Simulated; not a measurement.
# TiO2: scans of the energy surface, part 2 of 2

The task, for TiO2: break the symmetry and see whether a relaxation comes back.

DFT PBE, scalar-relativistic, plane waves, PAW.

**8. Relaxing from there**

input.yaml

```yaml
crystal:
  lattice:
    - [-1.8996112689, 1.8996112689, 4.8484484641]
    - [1.8996112689, -1.8996112689, 4.8484484641]
    - [1.8996112689, 1.8996112689, -4.8484484641]
  atoms:
    - { symbol: Ti, position: [0.0049009541, -0.0035068372, -0.0025861418] }
    - { symbol: Ti, position: [0.7373655961, 0.2473612018, 0.4995248035] }
    - { symbol: O, position: [0.1880909717, 0.1887443259, -0.0337152679] }
    - { symbol: O, position: [0.9612322616, 0.4725694795, 0.5264264373] }
    - { symbol: O, position: [0.5505039846, 0.0399819357, 0.4660466014] }
    - { symbol: O, position: [0.8079062318, 0.8048498944, 0.0443035675] }
basis:
  ecutwfc: 420
kpoints:
  mp_grid: { grid: [8, 8, 8] }
hamiltonian:
  xc: pbe
scf:
  occupations: { method: gaussian, width: 0.05 }
output:
  forces: true
  stress: true
  eigenvalues: true
relax:
  adjacent_minimum: "off"
  f_tol: 0.01
  max_steps: 80
  cell: { stress_tol: 0.1 }
```

Run with:

```sh
$ dft run input.yaml --threads 1 --pin off --max-ram 2560MiB --backend cpu --events-out ev --progress --plain --runs-dir out
```

What it wrote:

```text
Warning: RAYON_NUM_THREADS=1 ignored (pool sized by the plan → 1); use --threads N
basis.fft_grid_basis auto: the FFT boxes are laid along the combinations [[1, 0, 1], [0, 1, 1], [0, 0, 1]] of the cell's own vectors, 3.799, 3.799 and 5.543 Å long. The dense box has 27×27×40 points. Along the cell's own vectors, as sized, it would have 40×40×40, 2.19 times as many. basis.fft_grid_basis: typed keeps the cell's own vectors: state it where this run's energies or levels are differenced outside the engine with another run's, or held beside a run that keeps those vectors.
Engine: dft, x86_64-unknown-linux-gnu
Pseudopotentials: kind: paw
Pseudopotential: Ti, paw, valence charge 12, recommended cutoff 420 eV (normal), Ti.paw
Pseudopotential: O, paw, valence charge 6, recommended cutoff 420 eV (normal), O.paw
Functional definition: PBE
  parameter kappa = 0.804
  parameter beta = 0.06672455060314922
  exchange = pbe_x(kappa = kappa, mu = beta*pi^2/3)
  correlation = pbe_c(beta = beta)
Crystal: 6 atoms, lattice volume = 69.983 Å³
Basis set: ecut = 420 eV, 1365 PW (Γ), FFT grids on a1+a3, a2+a3, a3, exchange–correlation on 54×54×80 points (8 copies of the dense FFT grid, shifted against one another)
Bands: 30, of which v1, the nominal top of the filled ones, is band 24 counted from 1 (23 counted from 0)
Symmetry: 1 space group operations
Space group: P1 (ITA 1), of the structure as read, at distance tolerance 4.1e-5 Å
k-points: 260 of 512 (time reversal used)
Non-local potential: Ti, projectors of the file, l = 0: 3, l = 1: 2, l = 2: 3, l = 3: 1
Non-local potential: O, projectors of the file, l = 0: 2, l = 1: 2, l = 2: 1
PAW form: soft (Blöchl's): semilocal exchange-correlation on the pseudo side does not see the compensation charge
PAW one-centre angular grid: Ti, 590 points (default); XC on 64 Gauss nodes
PAW one-centre angular grid: O, 110 points (default); XC on 64 Gauss nodes
Initial density: superposition of atomic densities (neutral atoms: chi_scale 0, normalization atom), corrected by the library's trained network
Initial wavefunctions: pseudopotential atomic-orbital guess
Functional: x = pbe(κ = 0.804, μ = 0.2195149727645171), c = pbe(β = 0.06672455060314922)
SCF iter   1: F=—  HF=-7276.842230 eV  |F-HF|=—  |Δ(HF+E_count)|=         —  Δρ=4.07e-3  dr2=5.48e-3  ethr=1.77e-3  ⟨swp⟩=4.5  Hψ=31908  notcnv=0
preconditioner: auto → Resta (q_TF=auto, 2.562 Å⁻¹)  ε∞=7.8  [insulator: Δε(μ)=2.005 eV  Ē_g=9.661 eV  σ=0.050 eV  W_gap=1.00  n_scr=22 (ndim 8)  ℏωp=25.1 eV  f_vac=0.114  D(μ)=0.00/eV (n_scr^D=0)  ε∞_Penn≈7.8]
SCF iter   2: F=—  HF=-7276.843139 eV  |F-HF|=—  |Δ(HF+E_count)|=   9.09e-4  Δρ=2.12e-3  dr2=1.11e-3  ethr=1.14e-5  ⟨swp⟩=2.0  Hψ=12966  notcnv=0  defer=89
SCF iter   3: F=—  HF=-7276.843646 eV  |F-HF|=—  |Δ(HF+E_count)|=   5.06e-4  Δρ=1.01e-3  dr2=3.64e-4  ethr=2.31e-6  ⟨swp⟩=2.0  Hψ=10400  notcnv=0  defer=89
SCF iter   4: F=—  HF=-7276.843871 eV  |F-HF|=—  |Δ(HF+E_count)|=   2.25e-4  Δρ=3.05e-4  dr2=6.81e-5  ethr=7.58e-7  ⟨swp⟩=2.0  Hψ=10540  notcnv=0  defer=89
SCF iter   5: F=—  HF=-7276.843888 eV  |F-HF|=—  |Δ(HF+E_count)|=   1.72e-5  Δρ=1.42e-4  dr2=1.20e-5  ethr=1.42e-7  ⟨swp⟩=2.0  Hψ=10459  notcnv=0  defer=89
SCF iter   6: F=—  HF=-7276.843896 eV  |F-HF|=—  |Δ(HF+E_count)|=   8.52e-6  Δρ=6.74e-5  dr2=3.46e-6  ethr=2.51e-8  ⟨swp⟩=2.0  Hψ=10595  notcnv=0  defer=89
SCF iter   7: F=—  HF=-7276.843897 eV  |F-HF|=—  |Δ(HF+E_count)|=   7.32e-7  Δρ=2.38e-5  dr2=4.23e-7  ethr=7.22e-9  ⟨swp⟩=2.0  Hψ=10492  notcnv=0  defer=89
SCF iter   8: F=-7276.843897 eV  HF=-7276.843897 eV  |F-HF|=5.62e-8  |Δ(HF+E_count)|=   2.84e-7  Δρ=8.57e-6  dr2=5.19e-8  ethr=2.08e-10  ⟨swp⟩=8.6  Hψ=30335  notcnv=0
SCF 1 converged in 8 iterations: F = -7276.843897 eV  dr2 = 5.19e-8
relax step   1: F+E_penalty+E_count = -7276.84389731 eV  Δ(F+E_penalty+E_count) = +0.000e0 eV  max|allowed force component| = 4.623e0 eV/Å  Δτ_max = 0.0000 Å  P = +6.375 GPa  Ω = 69.983 Å³  (8 SCF iters, dr2 threshold 1.00e-7 eV, accepted)
Crystal: 6 atoms, lattice volume = 70.496 Å³
Basis set: ecut = 420 eV, 1377 PW (Γ), FFT grids on a1+a3, a2+a3, a3, exchange–correlation on 54×54×80 points (8 copies of the dense FFT grid, shifted against one another)
Initial density: handed on by an earlier stage of this run
Initial wavefunctions: those handed on with the density
iter 1 solved again at ethr=1.52e-4 eV; its pass at ethr=3.10e-3 eV (dr2=7.28e-2 eV) is discarded
SCF iter   1: F=—  HF=-7277.345538 eV  |F-HF|=—  |Δ(HF+E_count)|=         —  Δρ=9.99e-3  dr2=7.65e-2  ethr=1.52e-4  ⟨swp⟩=1.0  Hψ=45949  notcnv=0
preconditioner: auto → Resta (q_TF=auto, 2.559 Å⁻¹)  ε∞=7.8  [insulator: Δε(μ)=2.087 eV  Ē_g=9.594 eV  σ=0.050 eV  W_gap=1.00  n_scr=20 (ndim 8)  ℏωp=25.0 eV  f_vac=0.114  D(μ)=0.00/eV (n_scr^D=0)  ε∞_Penn≈7.8]
SCF iter   2: F=—  HF=-7277.334252 eV  |F-HF|=—  |Δ(HF+E_count)|=   1.13e-2  Δρ=5.08e-3  dr2=1.38e-2  ethr=1.52e-4  ⟨swp⟩=2.0  Hψ=12128  notcnv=0
SCF iter   3: F=—  HF=-7277.332511 eV  |F-HF|=—  |Δ(HF+E_count)|=   1.74e-3  Δρ=2.53e-3  dr2=4.98e-3  ethr=2.87e-5  ⟨swp⟩=2.0  Hψ=12338  notcnv=0  defer=4
SCF iter   4: F=—  HF=-7277.331857 eV  |F-HF|=—  |Δ(HF+E_count)|=   6.54e-4  Δρ=1.10e-3  dr2=1.01e-3  ethr=1.04e-5  ⟨swp⟩=2.0  Hψ=11123  notcnv=0  defer=4
SCF iter   5: F=—  HF=-7277.331737 eV  |F-HF|=—  |Δ(HF+E_count)|=   1.21e-4  Δρ=4.25e-4  dr2=1.32e-4  ethr=2.10e-6  ⟨swp⟩=2.0  Hψ=10879  notcnv=0  defer=4
SCF iter   6: F=—  HF=-7277.331691 eV  |F-HF|=—  |Δ(HF+E_count)|=   4.60e-5  Δρ=2.93e-4  dr2=5.74e-5  ethr=2.75e-7  ⟨swp⟩=2.0  Hψ=11185  notcnv=0  defer=4
SCF iter   7: F=—  HF=-7277.331693 eV  |F-HF|=—  |Δ(HF+E_count)|=   2.47e-6  Δρ=8.71e-5  dr2=5.72e-6  ethr=1.20e-7  ⟨swp⟩=2.0  Hψ=11163  notcnv=0  defer=4
SCF iter   8: F=—  HF=-7277.331698 eV  |F-HF|=—  |Δ(HF+E_count)|=   4.97e-6  Δρ=3.38e-5  dr2=8.19e-7  ethr=1.19e-8  ⟨swp⟩=2.0  Hψ=10920  notcnv=0  defer=4
SCF iter   9: F=-7277.331699 eV  HF=-7277.331699 eV  |F-HF|=2.17e-7  |Δ(HF+E_count)|=   7.60e-7  Δρ=2.44e-5  dr2=4.48e-7  ethr=1.25e-9  ⟨swp⟩=5.6  Hψ=31108  notcnv=0
SCF 2 converged in 9 iterations: F = -7277.331699 eV  dr2 = 4.48e-7
relax step   2: F+E_penalty+E_count = -7277.33169878 eV  Δ(F+E_penalty+E_count) = -4.878e-1 eV  max|allowed force component| = 2.062e0 eV/Å  Δτ_max = 0.1116 Å  P = +1.533 GPa  Ω = 70.496 Å³  energy of the carried Pulay correction = -2.108e-3 eV  (9 SCF iters, dr2 threshold 6.00e-7 eV, accepted)
Crystal: 6 atoms, lattice volume = 69.640 Å³
Basis set: ecut = 420 eV, 1361 PW (Γ), FFT grids on a1+a3, a2+a3, a3, exchange–correlation on 54×54×80 points (8 copies of the dense FFT grid, shifted against one another)
iter 1 solved again at ethr=3.51e-4 eV; its pass at ethr=3.10e-3 eV (dr2=1.69e-1 eV) is discarded
SCF iter   1: F=—  HF=-7277.542691 eV  |F-HF|=—  |Δ(HF+E_count)|=         —  Δρ=1.55e-2  dr2=1.72e-1  ethr=3.51e-4  ⟨swp⟩=1.0  Hψ=47293  notcnv=0
preconditioner: auto → Resta (q_TF=auto, 2.564 Å⁻¹)  ε∞=7.9  [insulator: Δε(μ)=2.175 eV  Ē_g=9.575 eV  σ=0.050 eV  W_gap=1.00  n_scr=20 (ndim 8)  ℏωp=25.2 eV  f_vac=0.102  D(μ)=0.00/eV (n_scr^D=0)  ε∞_Penn≈7.9]
SCF iter   2: F=—  HF=-7277.509256 eV  |F-HF|=—  |Δ(HF+E_count)|=   3.34e-2  Δρ=8.51e-3  dr2=5.07e-2  ethr=3.51e-4  ⟨swp⟩=2.0  Hψ=11988  notcnv=0
SCF iter   3: F=—  HF=-7277.499575 eV  |F-HF|=—  |Δ(HF+E_count)|=   9.68e-3  Δρ=6.33e-3  dr2=2.89e-2  ethr=1.06e-4  ⟨swp⟩=2.0  Hψ=12510  notcnv=0
SCF iter   4: F=—  HF=-7277.493969 eV  |F-HF|=—  |Δ(HF+E_count)|=   5.61e-3  Δρ=1.15e-3  dr2=1.04e-3  ethr=6.02e-5  ⟨swp⟩=2.0  Hψ=12476  notcnv=0
SCF iter   5: F=—  HF=-7277.493897 eV  |F-HF|=—  |Δ(HF+E_count)|=   7.27e-5  Δρ=5.67e-4  dr2=2.45e-4  ethr=2.16e-6  ⟨swp⟩=2.3  Hψ=12016  notcnv=0
SCF iter   6: F=—  HF=-7277.493754 eV  |F-HF|=—  |Δ(HF+E_count)|=   1.42e-4  Δρ=3.28e-4  dr2=7.70e-5  ethr=5.11e-7  ⟨swp⟩=2.0  Hψ=10999  notcnv=0
SCF iter   7: F=—  HF=-7277.493751 eV  |F-HF|=—  |Δ(HF+E_count)|=   3.52e-6  Δρ=1.24e-4  dr2=1.35e-5  ethr=1.60e-7  ⟨swp⟩=2.0  Hψ=11322  notcnv=0
SCF iter   8: F=—  HF=-7277.493758 eV  |F-HF|=—  |Δ(HF+E_count)|=   7.19e-6  Δρ=4.76e-5  dr2=1.64e-6  ethr=2.81e-8  ⟨swp⟩=2.0  Hψ=10941  notcnv=0
SCF iter   9: F=—  HF=-7277.493759 eV  |F-HF|=—  |Δ(HF+E_count)|=   1.23e-6  Δρ=3.22e-5  dr2=7.16e-7  ethr=1.25e-9  ⟨swp⟩=6.0  Hψ=32566  notcnv=0
SCF iter  10: F=-7277.493760 eV  HF=-7277.493759 eV  |F-HF|=1.03e-7  |Δ(HF+E_count)|=   1.44e-7  Δρ=8.35e-6  dr2=5.09e-8  ethr=1.25e-9  ⟨swp⟩=4.1  Hψ=25794  notcnv=0
SCF 3 converged in 10 iterations: F = -7277.493760 eV  dr2 = 5.09e-8
relax step   3: F+E_penalty+E_count = -7277.49375958 eV  Δ(F+E_penalty+E_count) = -1.621e-1 eV  max|allowed force component| = 8.117e-2 eV/Å  Δτ_max = 0.1033 Å  P = +1.065 GPa  Ω = 69.640 Å³  energy of the carried Pulay correction = +1.418e-3 eV  (10 SCF iters, dr2 threshold 6.00e-7 eV, accepted)
Crystal: 6 atoms, lattice volume = 70.148 Å³
iter 1 solved again at ethr=2.87e-5 eV; its pass at ethr=3.10e-3 eV (dr2=1.38e-2 eV) is discarded
SCF iter   1: F=—  HF=-7277.502749 eV  |F-HF|=—  |Δ(HF+E_count)|=         —  Δρ=4.81e-3  dr2=1.36e-2  ethr=2.87e-5  ⟨swp⟩=1.1  Hψ=45554  notcnv=0
preconditioner: auto → Resta (q_TF=auto, 2.561 Å⁻¹)  ε∞=8.0  [insulator: Δε(μ)=2.147 eV  Ē_g=9.476 eV  σ=0.050 eV  W_gap=1.00  n_scr=22 (ndim 8)  ℏωp=25.1 eV  f_vac=0.109  D(μ)=0.00/eV (n_scr^D=0)  ε∞_Penn≈8.0]
SCF iter   2: F=—  HF=-7277.499842 eV  |F-HF|=—  |Δ(HF+E_count)|=   2.91e-3  Δρ=2.53e-3  dr2=4.40e-3  ethr=2.84e-5  ⟨swp⟩=2.7  Hψ=11687  notcnv=0
SCF iter   3: F=—  HF=-7277.499053 eV  |F-HF|=—  |Δ(HF+E_count)|=   7.89e-4  Δρ=1.91e-3  dr2=2.38e-3  ethr=9.16e-6  ⟨swp⟩=2.0  Hψ=12658  notcnv=0
SCF iter   4: F=—  HF=-7277.498594 eV  |F-HF|=—  |Δ(HF+E_count)|=   4.59e-4  Δρ=3.26e-4  dr2=7.16e-5  ethr=4.95e-6  ⟨swp⟩=2.0  Hψ=10916  notcnv=0
SCF iter   5: F=—  HF=-7277.498412 eV  |F-HF|=—  |Δ(HF+E_count)|=   1.82e-4  Δρ=2.10e-4  dr2=3.34e-5  ethr=1.49e-7  ⟨swp⟩=2.0  Hψ=11762  notcnv=0
SCF iter   6: F=—  HF=-7277.498409 eV  |F-HF|=—  |Δ(HF+E_count)|=   3.02e-6  Δρ=6.10e-5  dr2=3.27e-6  ethr=6.96e-8  ⟨swp⟩=2.0  Hψ=10777  notcnv=0
SCF iter   7: F=-7277.498411 eV  HF=-7277.498411 eV  |F-HF|=2.86e-7  |Δ(HF+E_count)|=   1.60e-6  Δρ=1.91e-5  dr2=3.21e-7  ethr=1.25e-9  ⟨swp⟩=3.0  Hψ=29203  notcnv=0
SCF 4 converged in 7 iterations: F = -7277.498411 eV  dr2 = 3.21e-7
relax step   4: F+E_penalty+E_count = -7277.49841104 eV  Δ(F+E_penalty+E_count) = -4.651e-3 eV  max|allowed force component| = 7.457e-3 eV/Å  Δτ_max = 0.0282 Å  P = -0.453 GPa  Ω = 70.148 Å³  energy of the carried Pulay correction = -6.798e-4 eV  (7 SCF iters, dr2 threshold 6.00e-7 eV, accepted)
Crystal: 6 atoms, lattice volume = 69.991 Å³
iter 1 solved again at ethr=1.41e-6 eV; its pass at ethr=3.10e-3 eV (dr2=6.75e-4 eV) is discarded
SCF iter   1: F=—  HF=-7277.500371 eV  |F-HF|=—  |Δ(HF+E_count)|=         —  Δρ=1.15e-3  dr2=7.29e-4  ethr=1.41e-6  ⟨swp⟩=2.1  Hψ=44055  notcnv=0
preconditioner: auto → Resta (q_TF=auto, 2.562 Å⁻¹)  ε∞=8.0  [insulator: Δε(μ)=2.160 eV  Ē_g=9.497 eV  σ=0.050 eV  W_gap=1.00  n_scr=22 (ndim 8)  ℏωp=25.1 eV  f_vac=0.106  D(μ)=0.00/eV (n_scr^D=0)  ε∞_Penn≈8.0]
SCF iter   2: F=—  HF=-7277.500235 eV  |F-HF|=—  |Δ(HF+E_count)|=   1.36e-4  Δρ=6.07e-4  dr2=2.28e-4  ethr=1.41e-6  ⟨swp⟩=2.0  Hψ=10380  notcnv=0
SCF iter   3: F=—  HF=-7277.500021 eV  |F-HF|=—  |Δ(HF+E_count)|=   2.14e-4  Δρ=4.59e-4  dr2=1.40e-4  ethr=4.74e-7  ⟨swp⟩=2.0  Hψ=11342  notcnv=0
SCF iter   4: F=—  HF=-7277.499995 eV  |F-HF|=—  |Δ(HF+E_count)|=   2.63e-5  Δρ=6.97e-5  dr2=3.60e-6  ethr=2.92e-7  ⟨swp⟩=2.0  Hψ=10646  notcnv=0
SCF iter   5: F=—  HF=-7277.499995 eV  |F-HF|=—  |Δ(HF+E_count)|=   5.27e-7  Δρ=4.35e-5  dr2=1.31e-6  ethr=7.50e-9  ⟨swp⟩=2.0  Hψ=11806  notcnv=0
SCF iter   6: F=-7277.499995 eV  HF=-7277.499995 eV  |F-HF|=6.14e-8  |Δ(HF+E_count)|=   6.60e-9  Δρ=1.65e-5  dr2=1.89e-7  ethr=1.25e-9  ⟨swp⟩=5.5  Hψ=31171  notcnv=0
SCF 5 converged in 6 iterations: F = -7277.499995 eV  dr2 = 1.89e-7
relax step   5: F+E_penalty+E_count = -7277.49999526 eV  Δ(F+E_penalty+E_count) = -1.584e-3 eV  max|allowed force component| = 1.670e-3 eV/Å  Δτ_max = 0.0064 Å  P = -0.005 GPa  Ω = 69.991 Å³  energy of the carried Pulay correction = -3.382e-5 eV  (6 SCF iters, dr2 threshold 6.00e-7 eV, accepted)
Initial wavefunctions: pseudopotential atomic-orbital guess (no wavefunctions were taken with the density)
iter 1 solved again at ethr=6.74e-9 eV; its pass at ethr=3.10e-3 eV (dr2=3.23e-6 eV) is discarded
SCF iter   1: F=—  HF=-7277.500207 eV  |F-HF|=—  |Δ(HF+E_count)|=         —  Δρ=1.73e-5  dr2=1.76e-7  ethr=6.74e-9  ⟨swp⟩=3.9  Hψ=56382  notcnv=0
preconditioner: auto → Resta (q_TF=auto, 2.562 Å⁻¹)  ε∞=8.0  [insulator: Δε(μ)=2.158 eV  Ē_g=9.495 eV  σ=0.050 eV  W_gap=1.00  n_scr=22 (ndim 8)  ℏωp=25.1 eV  f_vac=0.107  D(μ)=0.00/eV (n_scr^D=0)  ε∞_Penn≈8.0]
SCF iter   2: F=—  HF=-7277.500019 eV  |F-HF|=—  |Δ(HF+E_count)|=   1.88e-4  Δρ=1.01e-5  dr2=8.75e-8  ethr=3.67e-10  ⟨swp⟩=2.2  Hψ=14092  notcnv=0
SCF iter   3: F=—  HF=-7277.500019 eV  |F-HF|=—  |Δ(HF+E_count)|=   4.67e-8  Δρ=6.54e-6  dr2=4.16e-8  ethr=1.82e-10  ⟨swp⟩=2.0  Hψ=10460  notcnv=0
SCF iter   4: F=—  HF=-7277.500019 eV  |F-HF|=—  |Δ(HF+E_count)|=   2.36e-8  Δρ=6.55e-6  dr2=2.62e-8  ethr=8.66e-11  ⟨swp⟩=2.0  Hψ=11882  notcnv=0
SCF iter   5: F=—  HF=-7277.500019 eV  |F-HF|=—  |Δ(HF+E_count)|=   1.09e-9  Δρ=2.68e-6  dr2=3.42e-9  ethr=5.47e-11  ⟨swp⟩=2.0  Hψ=10741  notcnv=0
SCF iter   6: F=—  HF=-7277.500019 eV  |F-HF|=—  |Δ(HF+E_count)|=  5.93e-10  Δρ=9.47e-7  dr2=4.03e-10  ethr=7.13e-12  ⟨swp⟩=2.0  Hψ=10601  notcnv=0
SCF iter   7: F=-7277.500019 eV  HF=-7277.500019 eV  |F-HF|=4.09e-11  |Δ(HF+E_count)|=  3.31e-10  Δρ=3.58e-7  dr2=8.83e-11  ethr=1.00e-12  ⟨swp⟩=4.2  Hψ=25378  notcnv=0
SCF 6 converged in 7 iterations: F = -7277.500019 eV  dr2 = 8.83e-11
relax step   6: F+E_penalty+E_count = -7277.50001864 eV  Δ(F+E_penalty+E_count) = -2.338e-5 eV  max|allowed force component| = 1.703e-3 eV/Å  Δτ_max = 0.0000 Å  P = +0.003 GPa  Ω = 69.991 Å³  stress off target by 3.15e-2 GPa  SCF on the basis re-selected at this cell (its energy is not comparable with the rows above)  (7 SCF iters)
basis re-selected at this cell: Δ(F+E_penalty+E_count) = -2.338e-5 eV, ΔP = +0.008 GPa vs the last step (what re-selecting the basis moved, of the pressure what is left beyond the Pulay correction that the steps carried, after the strain that the cell walked since its last selection, with what the two solves' SCF thresholds leave and, on support functions, any second-order correction that the steps lacked; it is no measure of the basis error at this ecutwfc). This SCF's stress stands 3.15e-2 GPa from its target on what of the cell is left free (relax.cell.stress_tol is 1.00e-1 GPa) and its largest allowed force component is 1.70e-3 eV/Å (relax.f_tol is 1.00e-2 eV/Å): within both
SCF converged after 7 iterations
Free energy (F): -7277.500019 eV
Harris-Foulkes:  -7277.500019 eV  (|F-HF|=4.09e-11)
Internal energy: -7277.500019 eV  (E = F + TS)
E sigma→0 (E₀):  -7277.500019 eV
Fermi energy:    8.020502 eV
--- Per-component energies (eV) ---
  E_band       = -471.302144
  E_kinetic    = 1244.856955
  E_local      = -3616.129864  (includes V_loc(G=0)·N_el)
  E_nonlocal   = 196.374259
  E_hartree    = 1401.069129
  E_xc         = -492.099350
  E_vxc        = -623.119998  (∫ρ·V_xc dr)
  E_paw        = -2721.733180  (= ΣΔE_a)
  E_vpaw       = -475.431912  (= ΣTr[D̂ρ^β])
  E_aug_tail   = 0.010155  (compensation charges beyond the density's cutoff)
  E_ewald      = -3289.848123
  E_smearing   = -0.000000  (= −TS)
  E_closure    = -0.000000  (closes the sum)
  Σ components = -7277.500019   (vs F -7277.500019, Δ=0.00e0)
--- Forces (eV/Å), atoms counted from 1 ---
  atom   1  Ti     0.00046063     0.00003365     0.00147902
  atom   2  Ti    -0.00140029     0.00002087     0.00121048
  atom   3  O      0.00044353     0.00056422    -0.00003798
  atom   4  O      0.00021329     0.00021405     0.00029066
  atom   5  O     -0.00017445    -0.00051812    -0.00170285
  atom   6  O      0.00045715    -0.00031452    -0.00123932
  max |Σ_I F_I| component: 1.52e-7 eV/Å
--- Stress (GPa, compression-positive) ---
       -0.001470      -0.001814       0.001096
       -0.001814      -0.021662       0.006195
        0.001096       0.006195       0.030718
  P = ⅓ Tr σ = 0.0025 GPa (0.025 kbar)
--- Band table (eV; the first three rows and the last of 260) ---
  k-point 0: bands = ["-49.4295", "-49.3777", "-25.8698", "-25.6534", "-25.6533", "-25.5914", "-25.5914", "-25.5147", "-10.5821", "-9.5624", "-9.4890", "-9.1082", "3.0917", "3.1956", "3.1956", "3.5987", "4.9832", "4.9839", "5.0107", "6.1810", "6.1818", "6.1901", "6.5536", "6.5539", "9.0988", "9.7668", "10.9545", "10.9561", "10.9604", "10.9615"]
  k-point 1: bands = ["-49.4269", "-49.3791", "-25.8680", "-25.6782", "-25.6621", "-25.6056", "-25.5918", "-25.5109", "-10.4397", "-9.4789", "-9.4293", "-9.0718", "2.9064", "3.0318", "3.0729", "3.6261", "4.6968", "5.0904", "5.1562", "5.8699", "5.8772", "5.8914", "6.2669", "6.7105", "9.6871", "9.8475", "10.3896", "10.6807", "10.7274", "10.9066"]
  k-point 2: bands = ["-49.4200", "-49.3834", "-25.8633", "-25.7330", "-25.6821", "-25.6404", "-25.5881", "-25.5116", "-10.0659", "-9.2921", "-9.2739", "-8.9888", "2.4762", "2.7336", "3.0029", "3.8105", "4.2042", "4.5223", "4.6918", "5.0166", "5.2335", "6.0183", "6.3998", "6.7748", "9.8706", "10.0430", "10.4344", "10.6089", "10.6811", "11.1928"]
  k-point 259: bands = ["-49.4037", "-49.4036", "-25.6952", "-25.6951", "-25.6739", "-25.6738", "-25.5707", "-25.5707", "-10.0373", "-10.0371", "-9.3559", "-9.3559", "3.2731", "3.2731", "3.3436", "3.3446", "5.0047", "5.0051", "5.6440", "5.6442", "5.7401", "5.7405", "6.8723", "6.8723", "9.4218", "9.4221", "10.6826", "10.6838", "11.2419", "11.2432"]
--- Relaxed structure (5 steps of the walk, 5 accepted, 1 SCFs on fresh bases) ---
  F+E_penalty+E_count = -7277.50001864 eV   max|allowed force component| = 1.703e-3 eV/Å   (the final SCF, on the basis selected at the relaxed cell)
  cell:  # Å, volume = 69.9911 Å³
    - [-1.899402951454644, 1.8993627838549105, 4.84888515373189]
    - [1.8995425284014982, -1.9000036619848466, 4.8491909342861685]
    - [1.8994610225142659, 1.9000617330444685, -4.849136248350433]
  atoms:
    - { symbol: Ti, position: [-4.173611816175971e-5, -9.919911966190937e-5, -0.00013497366470626403] }
    - { symbol: Ti, position: [0.7500093308101521, 0.25012268458683046, 0.500183591953839] }
    - { symbol: O, position: [0.20650638088939574, 0.2064341064563338, -3.51999526555276e-5] }
    - { symbol: O, position: [0.9564125566376299, 0.4564735200777565, 0.49990997194106435] }
    - { symbol: O, position: [0.5435099045852242, 0.04355747277632134, 0.5000091762705338] }
    - { symbol: O, position: [0.7936035630957596, 0.7935114153224195, 6.743345192507122e-5] }
```

Run time: 5.9 min. Hardware: 1 thread of Intel Xeon Platinum 8259CL at 2.50GHz (Skylake/Cascade Lake), shared host; peak memory 0.73 GiB.

Relaxation path:

| step | E - E(step 1) (eV/cell) | largest force component (eV/Å) | pressure (GPa) | volume (Å³) |
| --- | --- | --- | --- | --- |
| 1 | 0.0000 | 4.6229 | 6.38 | 69.98 |
| 2 | -0.4878 | 2.0623 | 1.53 | 70.50 |
| 3 | -0.6499 | 0.0812 | 1.06 | 69.64 |
| 4 | -0.6545 | 0.0075 | -0.45 | 70.15 |
| 5 | -0.6561 | 0.0017 | -0.01 | 69.99 |
| 6 | -0.6561 | 0.0017 | 0.00 | 69.99 |

Step 1 is the start. Step 6 repeats the geometry before it on a plane-wave basis chosen anew for that cell, so its energy need not be comparable with the rows above.

|  | before | after | change |
| --- | --- | --- | --- |
| a (Å) | 5.543 | 5.543 | 0.0 % |
| b (Å) | 5.543 | 5.544 | 0.0 % |
| c (Å) | 5.543 | 5.544 | 0.0 % |
| volume (Å³/atom) | 11.66 | 11.67 | 0.0 % |
| shortest distance (Å) | 1.752 | 1.945 | +11.0 % |
| space group (0.01 Å) | P1 | I4_1/amd | changed |

**9. Summary of results**

What follows sums up all 2 parts. Changes of volume or cell count from the first structure of part 1.

| quantity | value |
| --- | --- |
| cost of the disturbance (test of stability by relaxation, step 3) | 110.0 meV/atom |
| end of the relaxation, from the reference (test of stability by relaxation, step 3) | +0.0 meV/atom |
| final space group (test of stability by relaxation, step 3) | I4_1/amd (tolerance 0.05 Å; reference I4_1/amd) |
| cost of the disturbance (symmetry broken, then relaxed, step 6) | 109.4 meV/atom |
| end of the relaxation, from the reference (symmetry broken, then relaxed, step 6) | +0.0 meV/atom |
| final space group (symmetry broken, then relaxed, step 6) | I4_1/amd (tolerance 0.05 Å; reference I4_1/amd) |
| volume change (symmetry broken, then relaxed, step 6) | +0.01 % |

Test of stability by relaxation, step 3: the relaxation returns to the undisturbed structure, within 1.5 meV/atom: a sign of a true local minimum against this disturbance. Symmetry broken, then relaxed, step 6: the relaxation returns to the undisturbed structure, within 1.5 meV/atom: a sign of a true local minimum against this disturbance.
